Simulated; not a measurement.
# YB2: response to strain, part 2 of 2

Aim: deform YB2 (equal xx and yy strain of -2 %) and compute stress, forces and field gradients with LAPW, PAW and all-electron datasets made for the crystal.

DFT PBEsol; a database cell (COD). «Crystal datasets» are all-electron PAW datasets made for this crystal.

## (5) Datasets made for this crystal

The input, input.yaml:

```yaml
crystal:
  lattice:
    - [3.2381155166, 0.0, 0.0]
    - [-1.6190577583, 2.8042902978, 0.0]
    - [0.0, 0.0, 3.8465]
  atoms:
    - { symbol: "Y", position: [0.0, 0.0, 0.0] }
    - { symbol: B, position: [0.3333333333, 0.6666666667, 0.5] }
    - { symbol: B, position: [0.6666666667, 0.3333333333, 0.5] }
kpoints:
  mp_grid: { grid: [11, 11, 9] }
scf:
  occupations: { method: fermi_dirac, width: 0.03 }
hamiltonian:
  xc: pbesol
  pseudopotentials: { kind: all_electron, datasets: crystal }
output:
  forces: true
  stress: true
  eigenvalues: true
  efg: { contact_densities: true }
```

On the command line:

```bash
$ dft run input.yaml --threads 1 --pin off --max-ram 4096MiB --backend cpu --events-out ev --progress --plain --runs-dir out
```

The log of the run:

```text
hamiltonian.pseudopotentials.datasets: crystal makes datasets for this crystal and solves the spheres of its atoms anew in each pass: cutoff 280.0 eV, the density's 1120.0 eV; for an error of 0.50 meV an atom under PBE, 1.5 meV for the cell; an energy difference from a run of another recipe may be off by several times the error for the cell, under r2SCAN by more, where some 0.1 meV an atom stays at smaller errors; B in spheres of 0.931 Å, 3 of its electrons in bands; Y in spheres of 1.376 Å, 11 of its electrons in bands
Y: output.efg is read without spin–orbit coupling, which moves field gradients at and beside such atoms by some per cent and up to a factor of two; PAW files take it under magnetization.noncollinear and magnetization.spin_orbit
Engine: dft
Pseudopotentials: kind: all_electron
Pseudopotential: Y, paw, valence charge 11, recommended cutoff 280 eV (normal), Koelling and Harmon's equation, gaussian nucleus
Pseudopotential: B, paw, valence charge 3, recommended cutoff 280 eV (normal), Koelling and Harmon's equation, gaussian nucleus
Functional definition: PBEsol
  exchange = pbesol_x
  correlation = pbesol_c
Crystal: 3 atoms, lattice volume = 34.929 Å³
Basis set: ecut = 280 eV, 377 PW (Γ), exchange–correlation on 36×36×48 points (8 copies of the dense FFT grid, shifted against one another)
Bands: 13, of which v1, the nominal top of the filled ones, is band 9 counted from 1 (8 counted from 0)
Symmetry: 24 space group operations
Space group: P6/mmm (ITA 191), of the structure as read, at distance tolerance 3.3e-5 Å
k-points: 80 of 1089
Non-local potential: Y, projectors of the file, l = 0: 2, l = 1: 2, l = 2: 1
Non-local potential: B, projectors of the file, l = 0: 1, l = 1: 1
PAW form: soft (Blöchl's): semilocal exchange-correlation on the pseudo side does not see the compensation charge
PAW one-centre angular grid: Y, 590 points (default); XC on its mesh's 1893 points in the sphere
PAW one-centre angular grid: B, 110 points (default); XC on its mesh's 1953 points in the sphere
Initial density: superposition of atomic densities (neutral atoms: chi_scale 0, normalization atom)
Initial wavefunctions: pseudopotential atomic-orbital guess
Functional: x = pbesol(κ = 0.804, μ = 0.12345679012345678), c = pbesol(β = 0.046)
iter 1 solved again at ethr=1.88e-2 eV; its pass at ethr=1.00e-1 eV (dr2=3.20e0 eV) is discarded
SCF iter   1: F=—  HF=-93414.156108 eV  |F-HF|=—  |Δ(HF+E_count)|=         —  Δρ=6.81e-2  dr2=3.16e0  ethr=1.88e-2  ⟨swp⟩=2.1  Hψ=5548  notcnv=0
preconditioner: auto → none  [metal: Δε(μ)=0.020 eV  Ē_g=15.722 eV  σ=0.030 eV  W_gap=0.17  n_scr=8 (ndim 8)  ℏωp=24.3 eV  f_vac=0.000  D(μ)=1.45/eV (n_scr^D=8)  sad-step TF]
SCF iter   2: F=—  HF=-93413.775340 eV  |F-HF|=—  |Δ(HF+E_count)|=   3.81e-1  Δρ=3.90e-2  dr2=1.08e0  ethr=1.86e-2  ⟨swp⟩=2.4  Hψ=2118  notcnv=0  defer=1
SCF iter   3: F=—  HF=-93413.586536 eV  |F-HF|=—  |Δ(HF+E_count)|=   1.89e-1  Δρ=1.95e-2  dr2=3.11e-1  ethr=6.34e-3  ⟨swp⟩=4.0  Hψ=2916  notcnv=0  defer=16
iter 4 solved again at ethr=1.38e-5 eV; its pass at ethr=1.83e-3 eV (dr2=2.34e-3 eV) is discarded
SCF iter   4: F=—  HF=-93413.514259 eV  |F-HF|=—  |Δ(HF+E_count)|=   7.23e-2  Δρ=2.75e-3  dr2=2.11e-3  ethr=1.38e-5  ⟨swp⟩=3.1  Hψ=5227  notcnv=0  defer=10
eigensolver tolerance schedule: the retry pair's looser diagonalisation over-reported the residual by 0.11 of it (diagonalisation noise at 0.11 of the residual, at the tolerance the schedule requests for it); recorded, not acted on — ethr = c·dr2/N_el stays at c = 1.0e-1
SCF iter   5: F=—  HF=-93413.513919 eV  |F-HF|=—  |Δ(HF+E_count)|=   3.40e-4  Δρ=7.65e-4  dr2=1.57e-4  ethr=1.24e-5  ⟨swp⟩=3.3  Hψ=2180  notcnv=0  defer=6
SCF iter   6: F=—  HF=-93413.513857 eV  |F-HF|=—  |Δ(HF+E_count)|=   6.16e-5  Δρ=2.79e-4  dr2=1.67e-5  ethr=9.26e-7  ⟨swp⟩=2.9  Hψ=2446  notcnv=0  defer=2
SCF iter   7: F=—  HF=-93413.513856 eV  |F-HF|=—  |Δ(HF+E_count)|=   1.72e-6  Δρ=8.89e-5  dr2=2.11e-6  ethr=9.80e-8  ⟨swp⟩=2.3  Hψ=1764  notcnv=0
SCF iter   8: F=—  HF=-93413.513856 eV  |F-HF|=—  |Δ(HF+E_count)|=   1.69e-8  Δρ=1.83e-5  dr2=1.32e-7  ethr=1.24e-8  ⟨swp⟩=2.2  Hψ=1747  notcnv=0
SCF iter   9: F=-93413.513856 eV  HF=-93413.513856 eV  |F-HF|=5.53e-10  |Δ(HF+E_count)|=   1.63e-8  Δρ=1.17e-6  dr2=8.95e-10  ethr=7.79e-10  ⟨swp⟩=3.0  Hψ=1981  notcnv=0
SCF 1 converged in 9 iterations: F = -93413.513841 eV  dr2 = 8.95e-10
  Residual-converged pass: ⟨swp⟩=3.1  Hψ=2000  notcnv=0  max |occ|·‖R‖ = 6.4e-6 eV (tolerance 6.5e-6 eV)  dr2=7.78e-10  dr2_onsite=5.73e-10  max |Δocc| = 3.5e-10
SCF converged after 9 iterations
Free energy (F): -93413.513841 eV
Harris-Foulkes:  -93413.513841 eV  (|F-HF|=5.53e-10)
Internal energy: -93413.510838 eV  (E = F + TS)
E sigma→0 (E₀):  -93413.512340 eV
Entropy (-TS):   -0.003004 eV (-1.001 meV/atom)
Past the cutoff: the bands carry plane waves up to 1.75 times it, of which those up to 1.5 times it add -0.000474 eV an atom, each by itself; the spheres take 0.000240 eV an atom off the energy for waves past 1.75 times it
By the cutoff:   a pressure is off by up to 0.008 GPa (1.2 times the spheres' own share and the shells' term, over an atom's volume, and 0.004 GPa: a bound that held against runs at twice the plane waves)
Past the cutoffs: a stress includes 0.0010 GPa for waves and charges beyond them, in addition to the slope of what the spheres take
In the spheres:  the bands' charges fall short by 6.7e-7 e at most (sound up to 1e-3)
Fermi energy:    13.884655 eV
--- Per-component energies (eV) ---
  The terms above E_closure are by the made datasets' own strengths, without shells solved beside the bands.
--- Forces (eV/Å), atoms counted from 1 ---
  atom   1  Y     -0.00000000    -0.00000000     0.00000000
  atom   2  B     -0.00000000     0.00000000    -0.00000000
  atom   3  B      0.00000000     0.00000000     0.00000000
  max |Σ_I F_I| component: 5.55e-17 eV/Å
--- Stress (GPa, compression-positive) ---
        4.464624      -0.000000      -0.000000
       -0.000000       4.464624       0.000000
       -0.000000       0.000000      -0.487219
  P = ⅓ Tr σ = 2.8140 GPa (28.140 kbar)
--- PAW observables at the nuclei: V_zz in 10²¹ V/m², potentials from the cell's mean, atoms counted from 1 ---
  atom   1  Y  V_zz =    +0.355532   η = 0.0000   by run symmetry: allowed
            electrostatic potential = -5717.833420 V   contact ρ = 443214.016675 e/Å³
  atom   2  B  V_zz =    +0.494765   η = 0.0000   by run symmetry: allowed
            electrostatic potential = -329.668779 V   contact ρ = 481.674184 e/Å³
  atom   3  B  V_zz =    +0.494765   η = 0.0000   by run symmetry: allowed
            electrostatic potential = -329.668779 V   contact ρ = 481.674184 e/Å³
--- Band table (eV; the first three rows and the last of 80) ---
  k-point 0: bands = ["-26.9755", "-7.1794", "-6.5447", "-6.5447", "3.1114", "12.6595", "13.1464", "13.3133", "13.3133", "19.3636", "19.3636"]
  k-point 1: bands = ["-26.9738", "-7.2251", "-6.5424", "-6.5424", "3.2789", "11.7400", "13.3996", "13.3996", "14.0344", "18.8426", "18.8426"]
  k-point 2: bands = ["-26.9696", "-7.3377", "-6.5366", "-6.5366", "3.7351", "10.6211", "13.6465", "13.6465", "15.0947", "17.8691", "17.8691"]
  k-point 79: bands = ["-26.7783", "-7.4946", "-7.2551", "-7.1296", "6.6190", "7.4189", "10.5636", "12.9974", "13.2561", "19.8319", "20.9866"]
```

It took 4.8 s on 1 thread of Intel Xeon 6975P-C (Granite Rapids), shared host; peak memory 0.47 GiB.

Read from it: pressure 2.81 GPa; no gap; Vzz Y1 0.36 (η = 0.00), B2 0.49 (η = 0.00) (10²¹ V/m²).

## (6) Stress and forces compared

Stress (GPa, compression positive):

| method | xx | yy | zz | yz | xz | xy |
| --- | --- | --- | --- | --- | --- | --- |
| LAPW | 4.47 | 4.47 | -0.49 | 0.00 | 0.00 | 0.00 |
| PAW | 4.50 | 4.50 | -0.50 | 0.00 | 0.00 | 0.00 |
| crystal datasets | 4.46 | 4.46 | -0.49 | 0.00 | 0.00 | 0.00 |

| method | pressure (GPa) | Vzz Y1 (10²¹ V/m²) | Vzz B2 (10²¹ V/m²) | SCF cycles, all passes |
| --- | --- | --- | --- | --- |
| LAPW | 2.82 | – | – | 9 |
| PAW | 2.83 | 0.39 | 0.47 | 6 |
| crystal datasets | 2.81 | 0.36 | 0.49 | 9 |

## (7) What came out

This closing draws on all 2 parts.

```
                                 quantity                                           value
                                 pressure  LAPW 2.82, PAW 2.83, crystal datasets 2.81 GPa
largest shear or deviatoric stress (LAPW)                                        3.30 GPa
```

What this shows: The largest part of the stress beyond the pressure is 3.30 GPa in size, in the zz component; the atoms are carried along and not relaxed. No run of the undeformed cell stands beside it, so the pressure holds what the given cell had before the change. PAW: stress within 0.03 GPa of LAPW. Crystal datasets: stress within 0.01 GPa of LAPW.
